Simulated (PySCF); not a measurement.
# From one method to the next for SiSe, part 2 of 3

PySCF 2.14.0; each run moves one setting of the base script, with the edits that it forces. The steps go on from the part before.

### Step 4. Frozen orbitals 14

Variant 2 changes frozen orbitals: none → 14.

The input, input.py:

```python
from pyscf import gto, scf, mp

mol = gto.M(
    atom='Si 0 0 0; Se 0 0 2.23',
    basis='cc-pvdz',
    charge=0,
    spin=0,
    verbose=4,
)
mf = scf.UHF(mol)
mf.kernel()
mp.MP2(mf, frozen=14).kernel()
mf.dip_moment()
print('orbital energies (hartree):', [e[max(0, n-3):n+3].round(4) for e, n in zip(mf.mo_energy, mol.nelec)])
```

Command:

```sh
$ python input.py
```

The log of the run:

```text
PySCF version 2.14.0

[INPUT] verbose = 4
[INPUT] num. atoms = 2
[INPUT] num. electrons = 48
[INPUT] charge = 0
[INPUT] spin (= nelec alpha-beta = 2S) = 0
[INPUT] symmetry False subgroup None
[INPUT] Mole.unit = angstrom
[INPUT] Symbol           X                Y                Z      unit          X                Y                Z       unit  Magmom
[INPUT]  1 Si     0.000000000000   0.000000000000   0.000000000000 AA    0.000000000000   0.000000000000   0.000000000000 Bohr   0.0
[INPUT]  2 Se     0.000000000000   0.000000000000   2.230000000000 AA    0.000000000000   0.000000000000   4.214089257780 Bohr   0.0

nuclear repulsion = 112.954418115659
number of shells = 11
number of NR pGTOs = 118
number of NR cGTOs = 45
basis = cc-pvdz
ecp = {}

******** <class 'pyscf.scf.uhf.UHF'> ********
method = UHF
initial guess = minao
damping factor = 0
level_shift factor = 0
DIIS = <class 'pyscf.scf.diis.CDIIS'>
diis_start_cycle = 1
diis_space = 8
diis_damp = 0
SCF conv_tol = 1e-09
SCF conv_tol_grad = None
SCF max_cycles = 50
direct_scf = True
direct_scf_tol = 1e-13
number electrons alpha = 24  beta = 24
Set gradient conv threshold to 3.16228e-05
init E= -2687.65268445897
[... the frontier-level lines of each cycle are left out ...]
cycle= 1 E= -2688.65676891792  delta_E=   -1  |g|= 0.294  |ddm|= 0.888
cycle= 2 E= -2688.66315031689  delta_E= -0.00638  |g|= 0.325  |ddm|= 0.763
cycle= 3 E= -2688.74754389451  delta_E= -0.0844  |g|= 0.0201  |ddm|= 0.353
cycle= 4 E= -2688.74820953289  delta_E= -0.000666  |g|= 0.00555  |ddm|= 0.0519
cycle= 5 E= -2688.74825675221  delta_E= -4.72e-05  |g|= 0.00202  |ddm|= 0.0124
cycle= 6 E= -2688.74826364023  delta_E= -6.89e-06  |g|= 0.000975  |ddm|= 0.00442
cycle= 7 E= -2688.74826622107  delta_E= -2.58e-06  |g|= 0.000239  |ddm|= 0.00364
cycle= 8 E= -2688.74826642975  delta_E= -2.09e-07  |g|= 3.42e-05  |ddm|= 0.00131
cycle= 9 E= -2688.74826643215  delta_E= -2.4e-09  |g|= 1.77e-05  |ddm|= 8.18e-05
cycle= 10 E= -2688.7482664334  delta_E= -1.25e-09  |g|= 9e-06  |ddm|= 7.35e-05
cycle= 11 E= -2688.74826643386  delta_E= -4.59e-10  |g|= 2.93e-06  |ddm|= 6.48e-05
Extra cycle  E= -2688.74826643388  delta_E= -2.64e-11  |g|= 2.54e-06  |ddm|= 6.08e-06
converged SCF energy = -2688.74826643388  <S^2> = 8.3223788e-06  2S+1 = 1.0000166

******** <class 'pyscf.mp.ump2.UMP2'> ********
nocc = (np.int64(10), np.int64(10)), nmo = (31, 31)
frozen orbitals 14
E(UMP2) = -2688.9586678532  E_corr = -0.2104014193117
E(SCS-UMP2) = -2688.95167881896  E_corr = -0.203412385072402
E_corr(same-spin) = -0.0566184439634292
E_corr(oppo-spin) = -0.153782975348271
Dipole moment(X, Y, Z, Debye): -0.00000, -0.00000, -2.85140
orbital energies (hartree): [array([-0.372 , -0.3434, -0.3434,  0.0061,  0.0061,  0.141 ]), array([-0.372 , -0.3437, -0.3437,  0.0062,  0.0062,  0.141 ])]
```

It took 0.82 s on 1 thread, shared host.

This run: E(SCF) = -2688.748266 Eh (no change), 11 cycles, E(MP2) − E(SCF) = -0.21040 Eh, μ = 2.85 D (of the SCF density).

### Step 5. Scan (UKS)

Variant 3 changes functional: none (Hartree–Fock) → scan; SCF type: UHF → UKS; step after the SCF: mp2 → analyze.

The input, input.py:

```python
from pyscf import gto, dft

mol = gto.M(
    atom='Si 0 0 0; Se 0 0 2.23',
    basis='cc-pvdz',
    charge=0,
    spin=0,
    verbose=4,
)
mf = dft.UKS(mol, xc='scan')
mf.kernel()
mf.analyze()
print('orbital energies (hartree):', [e[max(0, n-3):n+3].round(4) for e, n in zip(mf.mo_energy, mol.nelec)])
```

Command:

```sh
$ python input.py
```

The log of the run:

```text
PySCF version 2.14.0

[INPUT] verbose = 4
[INPUT] num. atoms = 2
[INPUT] num. electrons = 48
[INPUT] charge = 0
[INPUT] spin (= nelec alpha-beta = 2S) = 0
[INPUT] symmetry False subgroup None
[INPUT] Mole.unit = angstrom
[INPUT] Symbol           X                Y                Z      unit          X                Y                Z       unit  Magmom
[INPUT]  1 Si     0.000000000000   0.000000000000   0.000000000000 AA    0.000000000000   0.000000000000   0.000000000000 Bohr   0.0
[INPUT]  2 Se     0.000000000000   0.000000000000   2.230000000000 AA    0.000000000000   0.000000000000   4.214089257780 Bohr   0.0

nuclear repulsion = 112.954418115659
number of shells = 11
number of NR pGTOs = 118
number of NR cGTOs = 45
basis = cc-pvdz
ecp = {}

******** <class 'pyscf.dft.uks.UKS'> ********
method = UKS
initial guess = minao
damping factor = 0
level_shift factor = 0
DIIS = <class 'pyscf.scf.diis.CDIIS'>
diis_start_cycle = 1
diis_space = 8
diis_damp = 0
SCF conv_tol = 1e-09
SCF conv_tol_grad = None
SCF max_cycles = 50
direct_scf = True
direct_scf_tol = 1e-13
number electrons alpha = 24  beta = 24
XC library pyscf.dft.libxc version 7.0.0
    S. Lehtola, C. Steigemann, M. J.T. Oliveira, and M. A.L. Marques.,  SoftwareX 7, 1–5 (2018)
XC functionals = scan
    J. Sun, A. Ruzsinszky, and J. P. Perdew.,  Phys. Rev. Lett. 115, 036402 (2015)
    J. Sun, A. Ruzsinszky, and J. P. Perdew.,  Phys. Rev. Lett. 115, 036402 (2015)
radial grids:
    Treutler-Ahlrichs [JCP 102, 346 (1995); DOI:10.1063/1.469408] (M4) radial grids

becke partition: Becke, JCP 88, 2547 (1988); DOI:10.1063/1.454033
pruning grids: <function nwchem_prune>
grids dens level: 3
symmetrized grids: False
atomic radii adjust function: <function treutler_atomic_radii_adjust>
small_rho_cutoff = 0
Set gradient conv threshold to 3.16228e-05
tot grids = 39608
init E= -2690.33680232819
[... the frontier-level lines of each cycle are left out ...]
cycle= 1 E= -2691.12963336886  delta_E= -0.793  |g|= 0.326  |ddm|= 0.92
cycle= 2 E= -2689.14613306206  delta_E= 1.98  |g|= 1.32  |ddm|= 1.75
cycle= 3 E= -2691.2368512169  delta_E= -2.09  |g|= 0.0538  |ddm|= 1.44
cycle= 4 E= -2691.23859110097  delta_E= -0.00174  |g|= 0.0202  |ddm|= 0.0655
cycle= 5 E= -2691.23892268602  delta_E= -0.000332  |g|= 0.0104  |ddm|= 0.0197
cycle= 6 E= -2691.23901373734  delta_E= -9.11e-05  |g|= 0.00324  |ddm|= 0.00857
cycle= 7 E= -2691.23902101239  delta_E= -7.28e-06  |g|= 0.000967  |ddm|= 0.00242
cycle= 8 E= -2691.23902187709  delta_E= -8.65e-07  |g|= 5.29e-05  |ddm|= 0.00106
cycle= 9 E= -2691.23902187991  delta_E= -2.82e-09  |g|= 5.02e-06  |ddm|= 6.66e-05
cycle= 10 E= -2691.23902188004  delta_E= -1.29e-10  |g|= 3.27e-06  |ddm|= 2.11e-05
Extra cycle  E= -2691.23902188011  delta_E= -7.37e-11  |g|= 2.6e-06  |ddm|= 1.51e-05
converged SCF energy = -2691.23902188011  <S^2> = 1.8227819e-08  2S+1 = 1
**** SCF Summaries ****
Total Energy =                       -2691.239021880114251
Nuclear Repulsion Energy =             112.954418115659195
One-electron Energy =                -3969.488274023798112
Two-electron Energy =                 1165.294834028024752
Two-electron Coulomb Energy =         1273.445250533554372
DFT Exchange-Correlation Energy =     -108.150416505529563
**** MO energy ****
                             alpha | beta                alpha | beta
MO #1   energy= -453.384105865657  | -453.384105403428  occ= 1 | 1
MO #2   energy= -65.9384220139385  | -65.9384229424337  occ= 1 | 1
MO #3   energy= -57.9368064207474  | -57.936806338784   occ= 1 | 1
MO #4   energy= -51.9431924729655  | -51.9431920223947  occ= 1 | 1
MO #5   energy= -51.9431924729653  | -51.9431920223946  occ= 1 | 1
MO #6   energy= -51.9430192455332  | -51.9430190020842  occ= 1 | 1
MO #7   energy= -7.77696831215067  | -7.77696839560246  occ= 1 | 1
MO #8   energy= -5.68926933674108  | -5.6892692000564   occ= 1 | 1
MO #9   energy= -5.68895381932554  | -5.68895371149359  occ= 1 | 1
MO #10  energy= -5.68895381932553  | -5.68895371149354  occ= 1 | 1
MO #11  energy= -5.27069644176073  | -5.27069659843172  occ= 1 | 1
MO #12  energy= -3.61577050785487  | -3.61577150193584  occ= 1 | 1
MO #13  energy= -3.61577050785486  | -3.61577150193583  occ= 1 | 1
MO #14  energy= -3.60936973612627  | -3.60937025763407  occ= 1 | 1
MO #15  energy= -2.02227676847247  | -2.02227620933847  occ= 1 | 1
MO #16  energy= -2.02166602761485  | -2.02166541832256  occ= 1 | 1
MO #17  energy= -2.02166602761483  | -2.02166541832254  occ= 1 | 1
MO #18  energy= -2.02116627479019  | -2.0211654784957   occ= 1 | 1
MO #19  energy= -2.02116484523957  | -2.02116404856659  occ= 1 | 1
MO #20  energy= -0.640194771047427 | -0.640189539237592 occ= 1 | 1
MO #21  energy= -0.418625196470279 | -0.418634362478747 occ= 1 | 1
MO #22  energy= -0.25928376628464  | -0.259280797619343 occ= 1 | 1
MO #23  energy= -0.246449494305212 | -0.246447195780819 occ= 1 | 1
MO #24  energy= -0.246449494305209 | -0.246447195780817 occ= 1 | 1
MO #25  energy= -0.127241111376808 | -0.127246962077493 occ= 0 | 0
MO #26  energy= -0.127241111376806 | -0.127246962077489 occ= 0 | 0
MO #27  energy= 0.00737829974049586 | 0.00737395332699364 occ= 0 | 0
MO #28  energy= 0.20544731352013   | 0.205460403201358  occ= 0 | 0
MO #29  energy= 0.278760120013402  | 0.278763325088835  occ= 0 | 0
MO #30  energy= 0.2797124077101    | 0.279708025648002  occ= 0 | 0
MO #31  energy= 0.279712407710103  | 0.279708025648019  occ= 0 | 0
MO #32  energy= 0.322797438838261  | 0.322795679880075  occ= 0 | 0
MO #33  energy= 0.322828682655641  | 0.322827045860003  occ= 0 | 0
MO #34  energy= 0.331037333110605  | 0.331043501591403  occ= 0 | 0
MO #35  energy= 0.33103733311063   | 0.331043501591414  occ= 0 | 0
MO #36  energy= 0.377977669091722  | 0.377980342817221  occ= 0 | 0
MO #37  energy= 0.489596602337168  | 0.489604374605916  occ= 0 | 0
MO #38  energy= 0.489596602337206  | 0.489604374605933  occ= 0 | 0
MO #39  energy= 0.538760076436897  | 0.538770263827381  occ= 0 | 0
MO #40  energy= 0.538761100174173  | 0.5387712142732    occ= 0 | 0
MO #41  energy= 0.553854096745578  | 0.553859603124913  occ= 0 | 0
MO #42  energy= 0.635225604885023  | 0.635235099801111  occ= 0 | 0
MO #43  energy= 0.707266830855     | 0.707271933645495  occ= 0 | 0
MO #44  energy= 0.707266830855016  | 0.707271933645507  occ= 0 | 0
MO #45  energy= 1.03425945223891   | 1.03426868333819   occ= 0 | 0

To work with the spin densities directly, `use mulliken_meta_spin()` only printing them here.

 ** Mulliken spin pop alpha/beta on meta-lowdin orthogonal AOs **
 ** Mulliken Spin Density (per AO)  **
spin_pop of  0 Si 1s        0.00000
spin_pop of  0 Si 2s       -0.00000
spin_pop of  0 Si 3s       -0.00001
spin_pop of  0 Si 4s       -0.00000
spin_pop of  0 Si 2px      -0.00000
spin_pop of  0 Si 2py      -0.00000
spin_pop of  0 Si 2pz      -0.00000
spin_pop of  0 Si 3px      -0.00008
spin_pop of  0 Si 3py      -0.00008
spin_pop of  0 Si 3pz      -0.00001
spin_pop of  0 Si 4px      -0.00000
spin_pop of  0 Si 4py      -0.00000
spin_pop of  0 Si 4pz       0.00000
spin_pop of  0 Si 3dxy     -0.00000
spin_pop of  0 Si 3dyz     -0.00000
spin_pop of  0 Si 3dz^2     0.00000
spin_pop of  0 Si 3dxz     -0.00000
spin_pop of  0 Si 3dx2-y2   -0.00000
spin_pop of  1 Se 1s        0.00000
spin_pop of  1 Se 2s        0.00000
spin_pop of  1 Se 3s       -0.00000
spin_pop of  1 Se 4s        0.00000
spin_pop of  1 Se 5s       -0.00000
spin_pop of  1 Se 2px       0.00000
spin_pop of  1 Se 2py       0.00000
spin_pop of  1 Se 2pz       0.00000
spin_pop of  1 Se 3px       0.00000
spin_pop of  1 Se 3py       0.00000
spin_pop of  1 Se 3pz       0.00000
spin_pop of  1 Se 4px       0.00008
spin_pop of  1 Se 4py       0.00008
spin_pop of  1 Se 4pz       0.00002
spin_pop of  1 Se 5px       0.00000
spin_pop of  1 Se 5py       0.00000
spin_pop of  1 Se 5pz       0.00000
spin_pop of  1 Se 3dxy     -0.00000
spin_pop of  1 Se 3dyz     -0.00000
spin_pop of  1 Se 3dz^2    -0.00000
spin_pop of  1 Se 3dxz     -0.00000
spin_pop of  1 Se 3dx2-y2   -0.00000
spin_pop of  1 Se 4dxy      0.00000
spin_pop of  1 Se 4dyz     -0.00000
spin_pop of  1 Se 4dz^2     0.00000
spin_pop of  1 Se 4dxz     -0.00000
spin_pop of  1 Se 4dx2-y2    0.00000
 ** Mulliken Spin Density (per atom)  **
spin density of  0 Si =     -0.00018
spin density of  1 Se =      0.00018
 ** Mulliken pop alpha/beta on meta-lowdin orthogonal AOs **
 ** Mulliken pop       alpha | beta **
pop of  0 Si 1s        1.00000 | 1.00000
pop of  0 Si 2s        0.99993 | 0.99993
pop of  0 Si 3s        0.92137 | 0.92138
pop of  0 Si 4s        0.00425 | 0.00425
pop of  0 Si 2px       0.99995 | 0.99995
pop of  0 Si 2py       0.99995 | 0.99995
pop of  0 Si 2pz       0.99996 | 0.99996
pop of  0 Si 3px       0.24932 | 0.24940
pop of  0 Si 3py       0.24932 | 0.24940
pop of  0 Si 3pz       0.45067 | 0.45068
pop of  0 Si 4px       0.00007 | 0.00007
pop of  0 Si 4py       0.00007 | 0.00007
pop of  0 Si 4pz       0.00411 | 0.00411
pop of  0 Si 3dxy      0.00000 | 0.00000
pop of  0 Si 3dyz      0.00319 | 0.00319
pop of  0 Si 3dz^2     0.00479 | 0.00479
pop of  0 Si 3dxz      0.00319 | 0.00319
pop of  0 Si 3dx2-y2    0.00000 | 0.00000
pop of  1 Se 1s        1.00000 | 1.00000
pop of  1 Se 2s        0.99999 | 0.99999
pop of  1 Se 3s        0.99985 | 0.99985
pop of  1 Se 4s        0.92827 | 0.92827
pop of  1 Se 5s        0.00151 | 0.00151
pop of  1 Se 2px       1.00000 | 1.00000
pop of  1 Se 2py       1.00000 | 1.00000
pop of  1 Se 2pz       1.00000 | 1.00000
pop of  1 Se 3px       0.99995 | 0.99995
pop of  1 Se 3py       0.99995 | 0.99995
pop of  1 Se 3pz       0.99995 | 0.99995
pop of  1 Se 4px       0.74567 | 0.74558
pop of  1 Se 4py       0.74567 | 0.74558
pop of  1 Se 4pz       0.67973 | 0.67971
pop of  1 Se 5px       0.00019 | 0.00019
pop of  1 Se 5py       0.00019 | 0.00019
pop of  1 Se 5pz       0.00236 | 0.00236
pop of  1 Se 3dxy      0.99995 | 0.99995
pop of  1 Se 3dyz      0.99993 | 0.99993
pop of  1 Se 3dz^2     0.99990 | 0.99990
pop of  1 Se 3dxz      0.99993 | 0.99993
pop of  1 Se 3dx2-y2    0.99995 | 0.99995
pop of  1 Se 4dxy      0.00005 | 0.00005
pop of  1 Se 4dyz      0.00172 | 0.00172
pop of  1 Se 4dz^2     0.00337 | 0.00337
pop of  1 Se 4dxz      0.00172 | 0.00172
pop of  1 Se 4dx2-y2    0.00005 | 0.00005
In total            24.00000 | 24.00000
 ** Mulliken atomic charges   ( Nelec_alpha | Nelec_beta ) **
charge of  0Si =      0.21950  (     6.89016      6.89034 )
charge of  1Se =     -0.21950  (    17.10984     17.10966 )
Dipole moment(X, Y, Z, Debye):  0.00000, -0.00000, -1.76800
orbital energies (hartree): [array([-0.2593, -0.2464, -0.2464, -0.1272, -0.1272,  0.0074]), array([-0.2593, -0.2464, -0.2464, -0.1272, -0.1272,  0.0074])]
```

Run time: 4.4 s. Hardware: 1 thread, shared host.

Outcome: E(SCF) = -2691.239022 Eh, 10 cycles, μ = 1.77 D.

[end of part 2 of 3]
